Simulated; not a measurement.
# N on a two-dimensional sheet of PtS₂: a line through an energy map, part 2 of 3

One line of a two-coordinate grid on N on a two-dimensional sheet of PtS₂ (3 atoms of substrate and one adsorbate in a 1 × 1 cell): height of N4 above the plane of S3 is varied, at position of N4 along the long diagonal of the hexagonal surface cell, from above S3 = 0.00 Å.

DFT PBE+D3(BJ), scalar-relativistic, plane waves, PAW. The steps go on from the part before.

### Step 7. Variant: ecutwfc 200 eV, accuracy low

The COD entry's cell or inner coordinates are ideal or old and differ from later refinements, so a difference from it is no clean test against experiment.

The input, input.yaml:

```yaml
crystal:
  lattice:
    - [3.5414392908, 0.0, 0.0]
    - [-1.7707196454, 3.0669763918, 0.0]
    - [0.0, 0.0, 19.4835763951]
  atoms:
    - { symbol: S, position: [0.6666666667, 0.3333333333, 0.2053011172] }
    - { symbol: Pt, position: [0.0, 0.0, 0.2690362432] }
    - { symbol: S, position: [0.3333333333, 0.6666666667, 0.3327713693] }
    - { symbol: "N", position: [0.3333333333, 0.6666666667, 0.4769954041], spin: 3.0 }
basis:
  ecutwfc: "200 eV"
kpoints:
  mp_grid: { grid: [9, 9, 1] }
hamiltonian:
  xc: pbe
  dispersion: d3bj
scf:
  occupations: { method: gaussian, width: 0.05 }
output:
  forces: true
  eigenvalues: true
magnetization:
  spin_polarized: true
efield:
  axis: 3
  dipole_correction: true
  ramp_width: 0.04
accuracy: low
```

On the command line:

```bash
$ dft run input.yaml --threads 1 --pin off --max-ram 3072MiB --backend cpu --events-out ev --progress --plain --runs-dir out
```

Output:

```text
Warning: basis.ecutwfc = 200 eV is below the records' recommended 420 eV, and the density's cutoff is lower with it unless basis.ecutrho_ratio is high enough to keep the records' density cutoff: compare with a run at a higher cutoff
Warning: RAYON_NUM_THREADS=1 ignored (pool sized by the plan → 1); use --threads N
Engine: dft, x86_64-unknown-linux-gnu
Pseudopotentials: kind: paw
Pseudopotential: S, paw, valence charge 6, recommended cutoff 420 eV (normal), S.paw
Pseudopotential: Pt, paw, valence charge 18, recommended cutoff 420 eV (normal), Pt.paw
Pseudopotential: N, paw, valence charge 5, recommended cutoff 420 eV (normal), N.paw
Functional definition: PBE
  parameter kappa = 0.804
  parameter beta = 0.06672455060314922
  exchange = pbe_x(kappa = kappa, mu = beta*pi^2/3)
  correlation = pbe_c(beta = beta)
Crystal: 4 atoms, lattice volume = 211.621 Å³
Basis set: ecut = 200 eV, 1299 PW (Γ), exchange–correlation on 36×36×180 points (8 copies of the dense FFT grid, shifted against one another)
Bands: 23, of which v1, the nominal top of the filled ones, is band 18 counted from 1 (17 counted from 0)
Symmetry: 6 space group operations
k-points: 12 of 81 (time reversal used)
Non-local potential: S, projectors of the file, l = 0: 2, l = 1: 2, l = 2: 2
Non-local potential: Pt, projectors of the file, l = 0: 3, l = 1: 2, l = 2: 2, l = 3: 1
Non-local potential: N, projectors of the file, l = 0: 2, l = 1: 2, l = 2: 1
PAW form: soft (Blöchl's): semilocal exchange-correlation on the pseudo side does not see the compensation charge
PAW one-centre angular grid: S, 110 points (default); XC on 64 Gauss nodes
PAW one-centre angular grid: Pt, 590 points (default); XC on 64 Gauss nodes
PAW one-centre angular grid: N, 110 points (default); XC on 64 Gauss nodes
Starting moments: Σ|m| = 3 μB on 1 of 4 sites
Initial wavefunctions: pseudopotential atomic-orbital guess
Functional: x = pbe(κ = 0.804, μ = 0.2195149727645171), c = pbe(β = 0.06672455060314922)
SCF iter   1: F=—  HF=-14697.305931 eV  |F-HF|=—  |Δ(HF+E_count)|=         —  Δρ=4.19e-2 (↑4.19e-2 ↓3.98e-2)  dr2=1.56e1  dr2_m=1.10e-1  M=3.000 μB ∫|m|=3.009 μB  β_m=1.00  ethr=3.10e-3  p=0.000 e·Å  D=5.14e-5 V/Å  ΔV_dip=-0.00 eV  dr2_dipole=4.09e-4  V_vac-E_F(+/−)=4.36/4.37 eV  ⟨swp⟩=7.1  Hψ=2798  notcnv=0
Mixer restart at iter 1: flushing history
efield: sawtooth ramp at fractional position 0.8211 (placed from the atoms, in the widest stretch of the axis that holds none; the zero of the levels goes with the place), width 0.0400; the density the first Hamiltonian is built on has a dipole p = 0.000 e·Å; the dipole correction subtracts the counter field D = 5.14e-5 V/Å, which shifts the + side's vacuum level by -0.00 eV against the − side's; the planar-averaged density in the ramp window peaks in size at 2.5e-5 e/Å³
preconditioner: auto → none  [insulator: Δε(μ)=1.200 eV  Ē_g=9.117 eV  σ=0.050 eV  W_gap=1.00  n_scr=12 (ndim 8)  ℏωp=13.3 eV  f_vac=0.578  D(μ)=0.00/eV (n_scr^D=0)  ε∞_Penn≈3.1]
SCF iter   2: F=—  HF=-14694.359515 eV  |F-HF|=—  |Δ(HF+E_count)|=    2.95e0  Δρ=1.51e-2 (↑1.51e-2 ↓1.48e-2)  dr2=3.22e0  dr2_m=3.96e-3  M=3.000 μB ∫|m|=3.024 μB  β_m=1.00  ethr=3.10e-3  p=-0.009 e·Å  D=-7.88e-3 V/Å  ΔV_dip=0.15 eV  dr2_dipole=3.68e-2  V_vac-E_F(+/−)=6.29/6.13 eV  ⟨swp⟩=3.2  Hψ=1576  notcnv=0  defer=23  κ⁻¹=1.0e0(r=1)
density mixer auto → broyden: gapped, with few screened modes (density of states about μ 0.57 of a free-electron gas's, 12 screened modes)
SCF iter   3: F=—  HF=-14693.648175 eV  |F-HF|=—  |Δ(HF+E_count)|=   7.11e-1  Δρ=1.09e-2 (↑1.09e-2 ↓1.06e-2)  dr2=5.96e-1  dr2_m=2.40e-3  M=3.000 μB ∫|m|=3.017 μB  β_m=1.00  ethr=3.10e-3  p=0.055 e·Å  D=4.69e-2 V/Å  ΔV_dip=-0.91 eV  dr2_dipole=9.83e-2  V_vac-E_F(+/−)=4.95/5.86 eV  ⟨swp⟩=2.3  Hψ=1036  notcnv=0  defer=23  κ⁻¹=3.4e-2(r=2)
SCF iter   4: F=—  HF=-14693.700048 eV  |F-HF|=—  |Δ(HF+E_count)|=   5.19e-2  Δρ=8.36e-3 (↑8.20e-3 ↓8.36e-3)  dr2=9.26e-1  dr2_m=3.71e-4  M=3.000 μB ∫|m|=3.026 μB  β_m=1.00  ethr=1.70e-3  p=-0.051 e·Å  D=-4.37e-2 V/Å  ΔV_dip=0.85 eV  dr2_dipole=1.62e-1  V_vac-E_F(+/−)=5.79/4.94 eV  ⟨swp⟩=2.5  Hψ=924  notcnv=0  defer=24  κ⁻¹=1.5e-2(r=3)
SCF iter   5: F=—  HF=-14693.614140 eV  |F-HF|=—  |Δ(HF+E_count)|=   8.59e-2  Δρ=4.81e-3 (↑4.78e-3 ↓4.81e-3)  dr2=7.21e-2  dr2_m=6.94e-5  M=3.000 μB ∫|m|=3.021 μB  β_m=1.00  ethr=1.70e-3  p=-0.007 e·Å  D=-6.27e-3 V/Å  ΔV_dip=0.12 eV  dr2_dipole=4.46e-3  V_vac-E_F(+/−)=5.63/5.51 eV  ⟨swp⟩=2.1  Hψ=767  notcnv=0  defer=24  κ⁻¹=1.4e-3(r=4)
SCF iter   6: F=—  HF=-14693.648262 eV  |F-HF|=—  |Δ(HF+E_count)|=   3.41e-2  Δρ=1.34e-3 (↑1.32e-3 ↓1.34e-3)  dr2=6.52e-3  dr2_m=4.14e-5  M=3.000 μB ∫|m|=3.020 μB  β_m=1.00  ethr=2.06e-4  p=-0.032 e·Å  D=-2.74e-2 V/Å  ΔV_dip=0.53 eV  dr2_dipole=2.32e-4  V_vac-E_F(+/−)=5.99/5.45 eV  ⟨swp⟩=2.4  Hψ=1212  notcnv=0  defer=24  κ⁻¹=8.6e-5(r=5)
SCF iter   7: F=—  HF=-14693.653223 eV  |F-HF|=—  |Δ(HF+E_count)|=   4.96e-3  Δρ=5.70e-4 (↑5.70e-4 ↓5.56e-4)  dr2=9.79e-4  dr2_m=3.45e-6  M=3.000 μB ∫|m|=3.020 μB  β_m=1.00  ethr=1.86e-5  p=-0.036 e·Å  D=-3.10e-2 V/Å  ΔV_dip=0.60 eV  dr2_dipole=8.98e-6  V_vac-E_F(+/−)=6.04/5.44 eV  ⟨swp⟩=2.6  Hψ=872  notcnv=0  defer=24  κ⁻¹=2.5e-5(r=6)
SCF iter   8: F=—  HF=-14693.654013 eV  |F-HF|=—  |Δ(HF+E_count)|=   7.90e-4  Δρ=1.71e-4 (↑1.63e-4 ↓1.71e-4)  dr2=1.27e-4  dr2_m=4.61e-7  M=3.000 μB ∫|m|=3.019 μB  β_m=1.00  ethr=2.80e-6  p=-0.037 e·Å  D=-3.20e-2 V/Å  ΔV_dip=0.62 eV  dr2_dipole=1.09e-5  V_vac-E_F(+/−)=6.07/5.45 eV  ⟨swp⟩=2.4  Hψ=860  notcnv=0  defer=24  κ⁻¹=3.0e-6(r=7)
SCF iter   9: F=—  HF=-14693.654026 eV  |F-HF|=—  |Δ(HF+E_count)|=   1.28e-5  Δρ=5.00e-5 (↑5.00e-5 ↓4.79e-5)  dr2=1.01e-5  dr2_m=1.21e-7  M=3.000 μB ∫|m|=3.019 μB  β_m=1.00  ethr=3.62e-7  p=-0.039 e·Å  D=-3.31e-2 V/Å  ΔV_dip=0.64 eV  dr2_dipole=4.06e-7  V_vac-E_F(+/−)=6.09/5.44 eV  ⟨swp⟩=2.9  Hψ=972  notcnv=0  defer=24  κ⁻¹=2.2e-7(r=8)
SCF iter  10: F=—  HF=-14693.654030 eV  |F-HF|=—  |Δ(HF+E_count)|=   4.12e-6  Δρ=1.53e-5 (↑1.45e-5 ↓1.53e-5)  dr2=1.05e-6  dr2_m=5.46e-9  M=3.000 μB ∫|m|=3.019 μB  β_m=1.00  ethr=2.88e-8  p=-0.039 e·Å  D=-3.30e-2 V/Å  ΔV_dip=0.64 eV  dr2_dipole=6.40e-9  V_vac-E_F(+/−)=6.09/5.45 eV  ⟨swp⟩=2.0  Hψ=891  notcnv=0  defer=24  κ⁻¹=4.0e-7(r=8)
SCF iter  11: F=—  HF=-14693.654032 eV  |F-HF|=—  |Δ(HF+E_count)|=   1.58e-6  Δρ=5.84e-6 (↑5.25e-6 ↓5.84e-6)  dr2=1.42e-7  dr2_m=4.64e-9  M=3.000 μB ∫|m|=3.019 μB  β_m=1.00  ethr=3.00e-9  p=-0.039 e·Å  D=-3.29e-2 V/Å  ΔV_dip=0.64 eV  dr2_dipole=7.19e-9  V_vac-E_F(+/−)=6.09/5.45 eV  ⟨swp⟩=2.0  Hψ=851  notcnv=0  defer=24  κ⁻¹=3.3e-8(r=8)
SCF iter  12: F=-14693.654032 eV  HF=-14693.654032 eV  |F-HF|=4.46e-8  |Δ(HF+E_count)|=   3.65e-7  Δρ=2.62e-6 (↑2.44e-6 ↓2.62e-6)  dr2=2.92e-8  dr2_m=4.00e-10  M=3.000 μB ∫|m|=3.019 μB  ethr=2.86e-10  p=-0.039 e·Å  D=-3.30e-2 V/Å  ΔV_dip=0.64 eV  dr2_dipole=5.05e-10  V_vac-E_F(+/−)=6.09/5.45 eV  ⟨swp⟩=7.0  Hψ=2495  notcnv=0
WARN: efield: at this solve's end the planar-averaged density reaches 5.48e-5 e/Å³ inside the ramp window [0.7698, 0.9125] (bound 1e-5 e/Å³), and -1.05e-5 e/Å³ on another of its planes; by the running means of the window's planes the mean density over a ramp is at most 4.18e-5 e/Å³, which is held to the bound (the quickstart, § The vacuum guard, A window that rings); the window's nearer edge stands 5.71 Å from this solve's nearest atom along the axis. Its work functions, free energy, forces, stress, dipole, levels and responses can be off, and this figure does not tell by how much. A short vacuum, a low `basis.ecutwfc` or `basis.ecutrho_ratio` and negative occupations (`scf.occupations.method`) can put density there. See the manual's quickstart, § The vacuum guard
SCF 1 converged in 12 iterations: F = -14693.654032 eV  dr2 = 2.92e-8
this state was not tested for a lower state beside it, because the mixer in use, unlike msr1, does not test its closes by its own steps (another_mixer; see scf.mixing.algorithm and scf.lower_state_search)
SCF converged after 12 iterations
Magnetization: 3.0000 μB (19.0000 up, 16.0000 down)
Absolute magnetization: 3.0195 μB (∫|ρ↑−ρ↓|, with the PAW one-centre terms)
Spin contamination: 0.0037 ħ² per cell (⟨S²⟩ above its minimum at these occupations)
Per-site moments (μB) at R_I (Å): [(0.02494307076157955, 0.986783750303802), (0.0318260889086759, 0.986783750303802), (0.0246925807586443, 0.9867837507209997), (2.569688240760524, 1.1591250000145863)]
Free energy (F): -14693.654032 eV
Harris-Foulkes:  -14693.654032 eV  (|F-HF|=4.46e-8)
Internal energy: -14693.654032 eV  (E = F + TS)
E sigma→0 (E₀):  -14693.654032 eV
Fermi energy:    -0.855782 eV
Dipole field:    D = -0.032929 V/Å  (p = -0.038510 e·Å, saw-weighted, corrected)
Work function:   Φ+ = 6.0883 eV   Φ− = 5.4479 eV
Levels:          The Fermi level and band energies are counted from a zero that moves with the ramp; work functions are not
Vacuum region:   at the solve's end the planar-averaged density reaches 5.48e-5 e/Å³ inside the ramp window [0.7698, 0.9125] (bound 1e-5 e/Å³), and -1.05e-5 e/Å³ on another of its planes; by the running means of the window's planes the mean density over a ramp is at most 4.18e-5 e/Å³, which is held to the bound (the quickstart, § The vacuum guard, A window that rings)
--- Per-component energies (eV) ---
  E_band       = -726.909549
  E_kinetic    = 992.843097
  E_local      = -20344.708089  (includes V_loc(G=0)·N_el)
  E_nonlocal   = 261.932394
  E_hartree    = 9608.037912
  E_xc         = -518.824771
  E_vxc        = -557.513681  (∫ρ·V_xc dr)
  E_paw        = -10761.468093  (= ΣΔE_a)
  E_vpaw       = -294.580333  (= ΣTr[D̂ρ^β])
  E_aug_tail   = 0.001343  (compensation charges beyond the density's cutoff)
  E_efield     = 0.000634  (sawtooth field / dipole correction)
  E_vefield    = -0.950908  (∫n·V_field dr)
  E_ewald      = 6069.467635
  E_disp       = -0.936094  (pairwise vdW)
  E_smearing   = -0.000000  (= −TS)
  E_closure    = -0.000000  (closes the sum)
  Σ components = -14693.654032   (vs F -14693.654032, Δ=0.00e0)
--- Forces (eV/Å), atoms counted from 1 ---
  atom   1  S      0.00000000    -0.00000000     0.30474728
  atom   2  Pt     0.00000000     0.00000000     0.04104441
  atom   3  S      0.00000000     0.00000000    -0.36130563
  atom   4  N     -0.00000000     0.00000000     0.01576281
  max |Σ_I F_I| component: 2.49e-4 eV/Å
--- Band table (eV; the first three rows and the last of 24) ---
  k-point 0 ↑: bands = ["-103.2846", "-56.2104", "-56.1884", "-56.1884", "-16.0599", "-15.7990", "-13.6731", "-7.4026", "-7.4026", "-7.1597", "-4.7405", "-4.7405", "-3.7057", "-2.6902", "-2.3749", "-2.3749", "-2.0975", "-2.0975", "-1.8533", "1.3402", "1.3402", "3.6945", "4.3215"]
  k-point 1 ↑: bands = ["-103.3003", "-56.2503", "-56.2446", "-56.2248", "-15.9717", "-15.6995", "-13.7215", "-7.4240", "-7.3425", "-7.0422", "-5.0774", "-4.9457", "-3.7083", "-3.1492", "-2.5864", "-2.4306", "-2.0860", "-2.0509", "-1.5967", "0.6340", "1.1223", "3.9872", "4.5919"]
  k-point 2 ↑: bands = ["-103.3164", "-56.3710", "-56.2574", "-56.2388", "-15.8512", "-15.3328", "-13.8202", "-7.3517", "-7.1807", "-6.7195", "-5.8519", "-5.1413", "-3.9723", "-3.3503", "-3.0865", "-2.5349", "-2.1695", "-2.1490", "-1.5992", "-0.0634", "0.8123", "4.5723", "4.8595"]
  k-point 11 ↓: bands = ["-103.3161", "-56.3604", "-56.3603", "-56.2558", "-14.0246", "-13.9582", "-11.2000", "-7.3010", "-7.0904", "-7.0754", "-5.4480", "-5.4212", "-4.5645", "-4.1557", "-2.7397", "-2.6669", "-0.0370", "-0.0144", "0.4511", "0.6538", "1.3551", "5.0221", "7.4424"]
```

It took 3.2 s on 1 thread of Intel Xeon 6975P-C (Granite Rapids), shared host; peak memory 0.36 GiB.

| run | ending | energy change | gap (eV) | abs. moment (μB) | force (eV/Å) | cycles | time |
| --- | --- | --- | --- | --- | --- | --- | --- |
| step 6 | converged | 0 | 1.35 | 3.01 | 0.10 | 11 | 8.3 s |
| variant | converged | +3.56 eV/atom | 1.31 | 3.02 | 0.36 | 12 | 3.2 s |

Changing the cutoff and accuracy level moves the energy by +3.56 eV/atom, and the gap on the mesh goes from 1.35 to 1.31 eV and the largest force goes from 0.10 to 0.36 eV/Å. The log warns that the cutoff is under what these potentials recommend, so the shift holds truncation error. Cost: 12 SCF cycles against 11, 3.2 s against 8.3 s. These settings are too coarse to quote as the system's properties.

[end of part 2 of 3]
